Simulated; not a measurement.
# MoS2: other elements on the same sites, part 3 of 4

What happens to the structure of MoS2 under Mo → W; S → Te? Each swap replaces an element on all its sites; cell and atoms are relaxed again.

DFT PBEsol, scalar-relativistic, plane waves, PAW. Earlier steps stand in the parts before.

**10. Rough relaxation on the coarse mesh (Te2Mo)**

input.yaml reads:

```yaml
crystal:
  lattice:
    - [3.5138490611, 0.0, 0.0]
    - [-1.7569245306, 3.043082552, 0.0]
    - [0.0, 0.0, 14.0772481534]
  atoms:
    - { symbol: Mo, position: [0.6666666667, 0.3333333333, 0.25] }
    - { symbol: Mo, position: [0.3333333333, 0.6666666667, 0.75] }
    - { symbol: Te, position: [0.6666666667, 0.3333333333, 0.6261196804] }
    - { symbol: Te, position: [0.3333333333, 0.6666666667, 0.3738803196] }
    - { symbol: Te, position: [0.6666666667, 0.3333333333, 0.8738803196] }
    - { symbol: Te, position: [0.3333333333, 0.6666666667, 0.1261196804] }
basis:
  ecutwfc: 420
kpoints:
  mp_grid: { grid: [6, 6, 2] }
hamiltonian:
  xc: pbesol
scf:
  occupations: { method: gaussian, width: 0.1 }
output:
  forces: true
  stress: true
  eigenvalues: true
relax:
  adjacent_minimum: "off"
  f_tol: 0.05
  max_steps: 60
  cell: { stress_tol: 0.5 }
```

Started as:

```
> dft run input.yaml --threads 1 --pin off --max-ram 2560MiB --backend cpu --events-out ev --progress --plain --runs-dir out
```

Standard output:

```text
Warning: RAYON_NUM_THREADS=1 ignored (pool sized by the plan → 1); use --threads N
Engine: dft, x86_64-unknown-linux-gnu
Pseudopotentials: kind: paw
Pseudopotential: Mo, paw, valence charge 14, recommended cutoff 420 eV (normal), Mo.paw
Pseudopotential: Te, paw, valence charge 16, recommended cutoff 420 eV (normal), Te.paw
Functional definition: PBEsol
  exchange = pbesol_x
  correlation = pbesol_c
Crystal: 6 atoms, lattice volume = 150.527 Å³
Basis set: ecut = 420 eV, 2957 PW (Γ), exchange–correlation on 48×48×192 points (8 copies of the dense FFT grid, shifted against one another)
Bands: 56, of which v1, the nominal top of the filled ones, is band 46 counted from 1 (45 counted from 0)
Symmetry: 24 space group operations
Space group: P63/mmc (ITA 194), of the structure as read, at distance tolerance 5.3e-5 Å
k-points: 14 of 72
Non-local potential: Mo, projectors of the file, l = 0: 3, l = 1: 2, l = 2: 2, l = 3: 1
Non-local potential: Te, projectors of the file, l = 0: 2, l = 1: 2, l = 2: 2, l = 3: 2
PAW form: soft (Blöchl's): semilocal exchange-correlation on the pseudo side does not see the compensation charge
PAW frozen core: Mo, regenerated for the run's functional, and the local potential with it (the file was generated under x = pbe(κ = 0.804, μ = 0.2195149727645171), c = pbe(β = 0.06672455060314922))
PAW frozen core: Te, regenerated for the run's functional, and the local potential with it (the file was generated under x = pbe(κ = 0.804, μ = 0.2195149727645171), c = pbe(β = 0.06672455060314922))
PAW one-centre angular grid: Mo, 590 points (default); XC on 64 Gauss nodes
PAW one-centre angular grid: Te, 590 points (default); XC on 64 Gauss nodes
Initial density: superposition of atomic densities (neutral atoms: chi_scale 0, normalization atom), corrected by the library's trained network
Initial wavefunctions: pseudopotential atomic-orbital guess
Functional: x = pbesol(κ = 0.804, μ = 0.12345679012345678), c = pbesol(β = 0.046)
SCF iter   1: F=—  HF=-37402.617170 eV  |F-HF|=—  |Δ(HF+E_count)|=         —  Δρ=5.20e-3  dr2=2.55e-2  ethr=1.77e-3  ⟨swp⟩=6.9  Hψ=2998  notcnv=0
preconditioner: auto → Resta (q_TF=auto, 2.513 Å⁻¹)  ε∞=6.6  [insulator: Δε(μ)=0.799 eV  Ē_g=7.650 eV  σ=0.100 eV  W_gap=1.00  n_scr=52 (ndim 8)  ℏωp=18.2 eV  f_vac=0.033  D(μ)=0.00/eV (n_scr^D=0)  ε∞_Penn≈6.6]
SCF iter   2: F=—  HF=-37402.618908 eV  |F-HF|=—  |Δ(HF+E_count)|=   1.74e-3  Δρ=2.78e-3  dr2=7.24e-3  ethr=2.77e-5  ⟨swp⟩=2.0  Hψ=1166  notcnv=0
SCF iter   3: F=—  HF=-37402.620029 eV  |F-HF|=—  |Δ(HF+E_count)|=   1.12e-3  Δρ=1.53e-3  dr2=1.93e-3  ethr=7.87e-6  ⟨swp⟩=2.2  Hψ=897  notcnv=0
SCF iter   4: F=—  HF=-37402.620757 eV  |F-HF|=—  |Δ(HF+E_count)|=   7.28e-4  Δρ=2.38e-4  dr2=8.35e-5  ethr=2.10e-6  ⟨swp⟩=2.0  Hψ=928  notcnv=0
SCF iter   5: F=—  HF=-37402.620839 eV  |F-HF|=—  |Δ(HF+E_count)|=   8.21e-5  Δρ=7.59e-5  dr2=1.73e-5  ethr=9.07e-8  ⟨swp⟩=2.0  Hψ=989  notcnv=0
SCF iter   6: F=—  HF=-37402.620854 eV  |F-HF|=—  |Δ(HF+E_count)|=   1.44e-5  Δρ=2.33e-5  dr2=1.17e-6  ethr=1.88e-8  ⟨swp⟩=2.0  Hψ=968  notcnv=0
SCF iter   7: F=-37402.620854 eV  HF=-37402.620854 eV  |F-HF|=3.99e-9  |Δ(HF+E_count)|=   7.79e-7  Δρ=5.72e-6  dr2=5.17e-8  ethr=1.09e-10  ⟨swp⟩=8.5  Hψ=3629  notcnv=0
SCF 1 converged in 7 iterations: F = -37402.620854 eV  dr2 = 5.17e-8
relax step   1: F+E_penalty+E_count = -37402.62085432 eV  Δ(F+E_penalty+E_count) = +0.000e0 eV  max|allowed force component| = 8.334e-1 eV/Å  Δτ_max = 0.0000 Å  P = +2.781 GPa  Ω = 150.527 Å³  (7 SCF iters, dr2 threshold 1.00e-7 eV, accepted)
Crystal: 6 atoms, lattice volume = 146.559 Å³
Basis set: ecut = 420 eV, 2867 PW (Γ), exchange–correlation on 48×48×192 points (8 copies of the dense FFT grid, shifted against one another)
Initial density: handed on by an earlier stage of this run
Initial wavefunctions: those handed on with the density
iter 1 solved again at ethr=6.42e-4 eV; its pass at ethr=3.10e-3 eV (dr2=5.90e-1 eV) is discarded
SCF iter   1: F=—  HF=-37402.262330 eV  |F-HF|=—  |Δ(HF+E_count)|=         —  Δρ=1.48e-2  dr2=5.90e-1  ethr=6.42e-4  ⟨swp⟩=1.1  Hψ=4154  notcnv=0
preconditioner: auto → Resta (q_TF=auto, 2.525 Å⁻¹)  ε∞=7.3  [insulator: Δε(μ)=0.371 eV  Ē_g=7.305 eV  σ=0.100 eV  W_gap=0.99  n_scr=52 (ndim 8)  ℏωp=18.4 eV  f_vac=0.003  D(μ)=0.05/eV (n_scr^D=0)  ε∞_Penn≈7.3]
SCF iter   2: F=—  HF=-37402.200676 eV  |F-HF|=—  |Δ(HF+E_count)|=   6.17e-2  Δρ=8.07e-3  dr2=1.76e-1  ethr=6.41e-4  ⟨swp⟩=1.3  Hψ=795  notcnv=0
SCF iter   3: F=—  HF=-37402.176766 eV  |F-HF|=—  |Δ(HF+E_count)|=   2.39e-2  Δρ=8.28e-4  dr2=8.58e-4  ethr=1.92e-4  ⟨swp⟩=2.0  Hψ=874  notcnv=0
SCF iter   4: F=—  HF=-37402.176962 eV  |F-HF|=—  |Δ(HF+E_count)|=   1.96e-4  Δρ=2.32e-4  dr2=7.95e-5  ethr=9.32e-7  ⟨swp⟩=2.1  Hψ=1111  notcnv=0
SCF iter   5: F=—  HF=-37402.176968 eV  |F-HF|=—  |Δ(HF+E_count)|=   6.24e-6  Δρ=5.73e-5  dr2=6.32e-6  ethr=8.64e-8  ⟨swp⟩=2.1  Hψ=1267  notcnv=0
SCF iter   6: F=-37402.176968 eV  HF=-37402.176968 eV  |F-HF|=1.70e-7  |Δ(HF+E_count)|=   1.06e-7  Δρ=1.12e-5  dr2=3.74e-7  ethr=6.52e-10  ⟨swp⟩=7.6  Hψ=3332  notcnv=0
SCF 2 converged in 6 iterations: F = -37402.176968 eV  dr2 = 3.74e-7
relax step   2: F+E_penalty+E_count = -37402.17696813 eV  Δ(F+E_penalty+E_count) = +4.439e-1 eV  max|allowed force component| = 1.680e0 eV/Å  Δτ_max = 0.1987 Å  P = -6.079 GPa  Ω = 146.559 Å³  energy of the carried Pulay correction = +7.674e-4 eV  (6 SCF iters, dr2 threshold 6.00e-7 eV, rejected (line search))
Crystal: 6 atoms, lattice volume = 147.609 Å³
Basis set: ecut = 420 eV, 2837 PW (Γ), exchange–correlation on 48×48×192 points (8 copies of the dense FFT grid, shifted against one another)
iter 1 solved again at ethr=2.25e-4 eV; its pass at ethr=3.10e-3 eV (dr2=2.07e-1 eV) is discarded
SCF iter   1: F=—  HF=-37402.746948 eV  |F-HF|=—  |Δ(HF+E_count)|=         —  Δρ=8.88e-3  dr2=2.10e-1  ethr=2.25e-4  ⟨swp⟩=1.1  Hψ=4208  notcnv=0
preconditioner: auto → Resta (q_TF=auto, 2.522 Å⁻¹)  ε∞=7.0  [insulator: Δε(μ)=0.851 eV  Ē_g=7.488 eV  σ=0.100 eV  W_gap=1.00  n_scr=52 (ndim 8)  ℏωp=18.3 eV  f_vac=0.013  D(μ)=0.00/eV (n_scr^D=0)  ε∞_Penn≈7.0]
SCF iter   2: F=—  HF=-37402.722516 eV  |F-HF|=—  |Δ(HF+E_count)|=   2.44e-2  Δρ=4.51e-3  dr2=5.34e-2  ethr=2.25e-4  ⟨swp⟩=2.0  Hψ=1021  notcnv=0
SCF iter   3: F=—  HF=-37402.716381 eV  |F-HF|=—  |Δ(HF+E_count)|=   6.13e-3  Δρ=2.51e-3  dr2=8.31e-3  ethr=5.80e-5  ⟨swp⟩=2.0  Hψ=823  notcnv=0
SCF iter   4: F=—  HF=-37402.714267 eV  |F-HF|=—  |Δ(HF+E_count)|=   2.11e-3  Δρ=4.42e-4  dr2=3.65e-4  ethr=9.03e-6  ⟨swp⟩=2.0  Hψ=938  notcnv=0
SCF iter   5: F=—  HF=-37402.714183 eV  |F-HF|=—  |Δ(HF+E_count)|=   8.42e-5  Δρ=8.60e-5  dr2=1.42e-5  ethr=3.96e-7  ⟨swp⟩=2.0  Hψ=1028  notcnv=0
SCF iter   6: F=—  HF=-37402.714211 eV  |F-HF|=—  |Δ(HF+E_count)|=   2.73e-5  Δρ=2.03e-5  dr2=1.09e-6  ethr=1.55e-8  ⟨swp⟩=2.3  Hψ=1047  notcnv=0
SCF iter   7: F=—  HF=-37402.714205 eV  |F-HF|=—  |Δ(HF+E_count)|=   5.27e-6  Δρ=4.48e-6  dr2=3.72e-8  ethr=1.18e-9  ⟨swp⟩=2.1  Hψ=1012  notcnv=0
SCF iter   8: F=-37402.714205 eV  HF=-37402.714205 eV  |F-HF|=1.02e-10  |Δ(HF+E_count)|=   1.27e-8  Δρ=1.30e-6  dr2=3.93e-9  ethr=6.52e-12  ⟨swp⟩=7.5  Hψ=3083  notcnv=0
SCF 3 converged in 8 iterations: F = -37402.714205 eV  dr2 = 3.93e-9
relax step   3: F+E_penalty+E_count = -37402.71420532 eV  Δ(F+E_penalty+E_count) = -9.335e-2 eV  max|allowed force component| = 1.300e-1 eV/Å  Δτ_max = 0.0862 Å  P = -0.529 GPa  Ω = 147.609 Å³  energy of the carried Pulay correction = +5.624e-4 eV  (8 SCF iters, accepted)
Crystal: 6 atoms, lattice volume = 147.838 Å³
Basis set: ecut = 420 eV, 2849 PW (Γ), exchange–correlation on 48×48×192 points (8 copies of the dense FFT grid, shifted against one another)
iter 1 solved again at ethr=2.37e-6 eV; its pass at ethr=3.10e-3 eV (dr2=2.18e-3 eV) is discarded
SCF iter   1: F=—  HF=-37402.716946 eV  |F-HF|=—  |Δ(HF+E_count)|=         —  Δρ=8.73e-4  dr2=2.08e-3  ethr=2.37e-6  ⟨swp⟩=2.1  Hψ=3141  notcnv=0
preconditioner: auto → Resta (q_TF=auto, 2.521 Å⁻¹)  ε∞=6.9  [insulator: Δε(μ)=0.836 eV  Ē_g=7.539 eV  σ=0.100 eV  W_gap=1.00  n_scr=52 (ndim 8)  ℏωp=18.3 eV  f_vac=0.015  D(μ)=0.00/eV (n_scr^D=0)  ε∞_Penn≈6.9]
SCF iter   2: F=—  HF=-37402.716706 eV  |F-HF|=—  |Δ(HF+E_count)|=   2.40e-4  Δρ=4.40e-4  dr2=4.71e-4  ethr=2.26e-6  ⟨swp⟩=2.0  Hψ=895  notcnv=0
SCF iter   3: F=—  HF=-37402.716691 eV  |F-HF|=—  |Δ(HF+E_count)|=   1.54e-5  Δρ=2.41e-4  dr2=6.57e-5  ethr=5.12e-7  ⟨swp⟩=2.0  Hψ=852  notcnv=0
SCF iter   4: F=—  HF=-37402.716677 eV  |F-HF|=—  |Δ(HF+E_count)|=   1.42e-5  Δρ=4.48e-5  dr2=2.87e-6  ethr=7.14e-8  ⟨swp⟩=2.2  Hψ=1024  notcnv=0
SCF iter   5: F=-37402.716676 eV  HF=-37402.716676 eV  |F-HF|=1.39e-8  |Δ(HF+E_count)|=   4.53e-7  Δρ=9.01e-6  dr2=1.66e-7  ethr=6.52e-10  ⟨swp⟩=7.1  Hψ=3167  notcnv=0
SCF 4 converged in 5 iterations: F = -37402.716676 eV  dr2 = 1.66e-7
relax step   4: F+E_penalty+E_count = -37402.71667623 eV  Δ(F+E_penalty+E_count) = -2.471e-3 eV  max|allowed force component| = 8.753e-3 eV/Å  Δτ_max = 0.0120 Å  P = -0.020 GPa  Ω = 147.838 Å³  energy of the carried Pulay correction = +5.177e-4 eV  (5 SCF iters, dr2 threshold 6.00e-7 eV, accepted)
Initial wavefunctions: pseudopotential atomic-orbital guess (no wavefunctions were taken with the density)
iter 1 solved again at ethr=1.37e-7 eV; its pass at ethr=3.10e-3 eV (dr2=1.26e-4 eV) is discarded
SCF iter   1: F=—  HF=-37402.716155 eV  |F-HF|=—  |Δ(HF+E_count)|=         —  Δρ=2.28e-5  dr2=2.61e-7  ethr=1.37e-7  ⟨swp⟩=4.0  Hψ=5100  notcnv=0
preconditioner: auto → Resta (q_TF=auto, 2.521 Å⁻¹)  ε∞=6.9  [insulator: Δε(μ)=0.832 eV  Ē_g=7.543 eV  σ=0.100 eV  W_gap=1.00  n_scr=52 (ndim 8)  ℏωp=18.3 eV  f_vac=0.014  D(μ)=0.00/eV (n_scr^D=0)  ε∞_Penn≈6.9]
SCF iter   2: F=—  HF=-37402.716186 eV  |F-HF|=—  |Δ(HF+E_count)|=   3.15e-5  Δρ=1.24e-5  dr2=1.08e-7  ethr=2.84e-10  ⟨swp⟩=2.1  Hψ=1381  notcnv=0
SCF iter   3: F=—  HF=-37402.716186 eV  |F-HF|=—  |Δ(HF+E_count)|=   3.57e-8  Δρ=2.84e-6  dr2=2.11e-8  ethr=1.18e-10  ⟨swp⟩=2.6  Hψ=1415  notcnv=0
SCF iter   4: F=—  HF=-37402.716186 eV  |F-HF|=—  |Δ(HF+E_count)|=   6.03e-9  Δρ=2.53e-6  dr2=3.02e-8  ethr=6.52e-12  ⟨swp⟩=7.2  Hψ=2997  notcnv=0
SCF iter   5: F=-37402.716186 eV  HF=-37402.716186 eV  |F-HF|=2.47e-10  |Δ(HF+E_count)|=   2.28e-9  Δρ=7.03e-7  dr2=3.83e-10  ethr=6.52e-12  ⟨swp⟩=3.4  Hψ=2674  notcnv=0
SCF 5 converged in 5 iterations: F = -37402.716186 eV  dr2 = 3.83e-10
relax step   5: F+E_penalty+E_count = -37402.71618606 eV  Δ(F+E_penalty+E_count) = +4.902e-4 eV  max|allowed force component| = 8.681e-3 eV/Å  Δτ_max = 0.0000 Å  P = -0.019 GPa  Ω = 147.838 Å³  stress off target by 3.86e-2 GPa  SCF on the basis re-selected at this cell (its energy is not comparable with the rows above)  (5 SCF iters)
basis re-selected at this cell: Δ(F+E_penalty+E_count) = +4.902e-4 eV, ΔP = +0.000 GPa vs the last step (what re-selecting the basis moved, of the pressure what is left beyond the Pulay correction that the steps carried, after the strain that the cell walked since its last selection, with what the two solves' SCF thresholds leave and, on support functions, any second-order correction that the steps lacked; it is no measure of the basis error at this ecutwfc). This SCF's stress stands 3.86e-2 GPa from its target on what of the cell is left free (relax.cell.stress_tol is 5.00e-1 GPa) and its largest allowed force component is 8.68e-3 eV/Å (relax.f_tol is 5.00e-2 eV/Å): within both
SCF converged after 5 iterations
Free energy (F): -37402.716186 eV
Harris-Foulkes:  -37402.716186 eV  (|F-HF|=2.47e-10)
Internal energy: -37402.716186 eV  (E = F + TS)
E sigma→0 (E₀):  -37402.716186 eV
Fermi energy:    12.924812 eV
--- Per-component energies (eV) ---
  E_band       = -1133.905705
  E_kinetic    = 1611.951368
  E_local      = -7346.105936  (includes V_loc(G=0)·N_el)
  E_nonlocal   = -939.191077
  E_hartree    = 4115.474364
  E_xc         = -861.028796
  E_vxc        = -877.316083  (∫ρ·V_xc dr)
  E_paw        = -24628.678509  (= ΣΔE_a)
  E_vpaw       = -1814.191909  (= ΣTr[D̂ρ^β])
  E_aug_tail   = -0.000609  (compensation charges beyond the density's cutoff)
  E_ewald      = -9357.054850
  E_core_change = 1.917859  (= ΣΔE_core)
  E_smearing   = -0.000000  (= −TS)
  E_closure    = -0.000000  (closes the sum)
  Σ components = -37402.716186   (vs F -37402.716186, Δ=0.00e0)
--- Forces (eV/Å), atoms counted from 1 ---
  atom   1  Mo     0.00000000     0.00000000     0.00000000
  atom   2  Mo    -0.00000000    -0.00000000     0.00000000
  atom   3  Te     0.00000000     0.00000000     0.00868140
  atom   4  Te    -0.00000000    -0.00000000    -0.00868140
  atom   5  Te    -0.00000000     0.00000000    -0.00868140
  atom   6  Te     0.00000000    -0.00000000     0.00868140
  max |Σ_I F_I| component: 4.63e-18 eV/Å
--- Stress (GPa, compression-positive) ---
       -0.009855       0.000000       0.000000
        0.000000      -0.009855       0.000000
        0.000000       0.000000      -0.038582
  P = ⅓ Tr σ = -0.0194 GPa (-0.194 kbar)
--- Band table (eV; the first three rows and the last of 14) ---
  k-point 0: bands = ["-48.1551", "-48.1551", "-24.0812", "-24.0812", "-24.0808", "-24.0808", "-24.0689", "-24.0689", "-24.0687", "-24.0687", "-24.0156", "-24.0156", "-24.0140", "-24.0140", "-24.0046", "-24.0046", "-24.0031", "-24.0031", "-23.9954", "-23.9939", "-23.9863", "-23.9848", "-22.3634", "-22.3633", "-22.1859", "-22.1859", "-22.1858", "-22.1858", "-0.5907", "-0.2633", "0.2654", "0.7775", "6.5738", "7.8911", "9.3407", "10.7422", "10.7422", "10.7571", "10.7571", "11.4204", "11.5328", "11.5328", "11.5669", "11.5669", "12.1763", "12.5184", "15.5412", "15.5412", "15.6749", "15.6749", "15.7710", "15.7710", "16.0275", "16.0275", "18.2860", "18.7936"]
  k-point 1: bands = ["-48.1551", "-48.1551", "-24.0810", "-24.0810", "-24.0810", "-24.0810", "-24.0688", "-24.0688", "-24.0688", "-24.0688", "-24.0148", "-24.0148", "-24.0148", "-24.0148", "-24.0038", "-24.0038", "-24.0038", "-24.0038", "-23.9947", "-23.9947", "-23.9855", "-23.9855", "-22.3634", "-22.3634", "-22.1858", "-22.1858", "-22.1858", "-22.1858", "-0.4659", "-0.4659", "0.5569", "0.5569", "7.0778", "7.0778", "10.4339", "10.4339", "10.7495", "10.7495", "10.7495", "10.7495", "11.5500", "11.5500", "11.5500", "11.5500", "12.4306", "12.4306", "15.5795", "15.5795", "15.5795", "15.5795", "15.9272", "15.9272", "15.9272", "15.9272", "18.6361", "18.6361"]
  k-point 2: bands = ["-48.1525", "-48.1525", "-24.0785", "-24.0781", "-24.0749", "-24.0745", "-24.0739", "-24.0736", "-24.0632", "-24.0629", "-24.0178", "-24.0169", "-24.0161", "-24.0158", "-24.0120", "-24.0106", "-24.0052", "-24.0036", "-23.9925", "-23.9916", "-23.9830", "-23.9817", "-22.3441", "-22.3441", "-22.2243", "-22.2243", "-22.1930", "-22.1930", "-0.1941", "0.1266", "0.5596", "1.0338", "7.0027", "8.2864", "9.1521", "9.8972", "9.9738", "10.4427", "11.0491", "11.0619", "11.0891", "11.1203", "11.3261", "11.4994", "12.0896", "12.2679", "14.3748", "14.6600", "14.6626", "14.9194", "15.0047", "15.3450", "15.6916", "16.0287", "18.9402", "19.7050"]
  k-point 13: bands = ["-48.1435", "-48.1435", "-24.0875", "-24.0875", "-24.0628", "-24.0628", "-24.0558", "-24.0558", "-24.0552", "-24.0552", "-24.0352", "-24.0352", "-24.0227", "-24.0227", "-24.0102", "-24.0102", "-24.0099", "-24.0099", "-23.9869", "-23.9869", "-23.9717", "-23.9717", "-22.3104", "-22.3104", "-22.2782", "-22.2782", "-22.2647", "-22.2647", "2.0257", "2.0257", "2.2082", "2.2082", "7.6841", "7.6841", "7.8308", "7.8308", "8.4557", "8.4557", "8.8897", "8.8897", "9.7870", "9.7870", "10.5332", "10.5332", "12.3346", "12.3346", "13.5828", "13.5828", "14.1417", "14.1417", "14.9892", "14.9892", "16.2270", "16.2270", "17.5437", "17.5437"]
--- Relaxed structure (4 steps of the walk, 3 accepted, 1 SCFs on fresh bases) ---
  F+E_penalty+E_count = -37402.71618606 eV   max|allowed force component| = 8.681e-3 eV/Å   (the final SCF, on the basis selected at the relaxed cell)
  cell:  # Å, volume = 147.8383 Å³
    - [3.494152461430704, 2.8705681010518026e-11, 0.0]
    - [-1.747076230740212, 3.026024796280563, 0.0]
    - [0.0, 0.0, 13.982102741620714]
  atoms:
    - { symbol: Mo, position: [0.6666666666666666, 0.3333333333333333, 0.25] }
    - { symbol: Mo, position: [0.33333333333333326, 0.6666666666666665, 0.7500000000000001] }
    - { symbol: Te, position: [0.6666666666666666, 0.3333333333333333, 0.6208442043949889] }
    - { symbol: Te, position: [0.33333333333333326, 0.6666666666666665, 0.37915579560501134] }
    - { symbol: Te, position: [0.6666666666666666, 0.3333333333333333, 0.8791557956050113] }
    - { symbol: Te, position: [0.33333333333333326, 0.6666666666666665, 0.12084420439498872] }
```

Run time: 21 s. Hardware: 1 thread of Intel Xeon Platinum 8488C (Sapphire Rapids), shared host; peak memory 0.51 GiB.

Relaxation path:

| step | energy from step 1 (eV/cell) | largest force component (eV/Å) | pressure (GPa) | volume (Å³) |
| --- | --- | --- | --- | --- |
| 1 | 0.0000 | 0.8334 | 2.78 | 150.53 |
| 2 | 0.4439 | 1.6800 | -6.08 | 146.56 |
| 3 | -0.0934 | 0.1300 | -0.53 | 147.61 |
| 4 | -0.0958 | 0.0088 | -0.02 | 147.84 |
| 5 | -0.0953 | 0.0087 | -0.02 | 147.84 |

Step 1 is the start. Step 5 repeats the geometry before it on a plane-wave basis chosen anew for that cell, so its energy need not be comparable with the rows above. Step 2 was tried and not accepted.

|  | before | after | change |
| --- | --- | --- | --- |
| a (Å) | 3.514 | 3.494 | -0.6 % |
| b (Å) | 3.514 | 3.494 | -0.6 % |
| c (Å) | 14.077 | 13.982 | -0.7 % |
| volume (Å³/atom) | 25.09 | 24.64 | -1.8 % |
| shortest distance (Å) | 2.675 | 2.708 | +1.2 % |
| space group (0.01 Å) | P6_3/mmc | P6_3/mmc | same |

Forces and stress were held to the start's 24 operations: a distortion of lower symmetry was not tested.

[end of part 3 of 4]
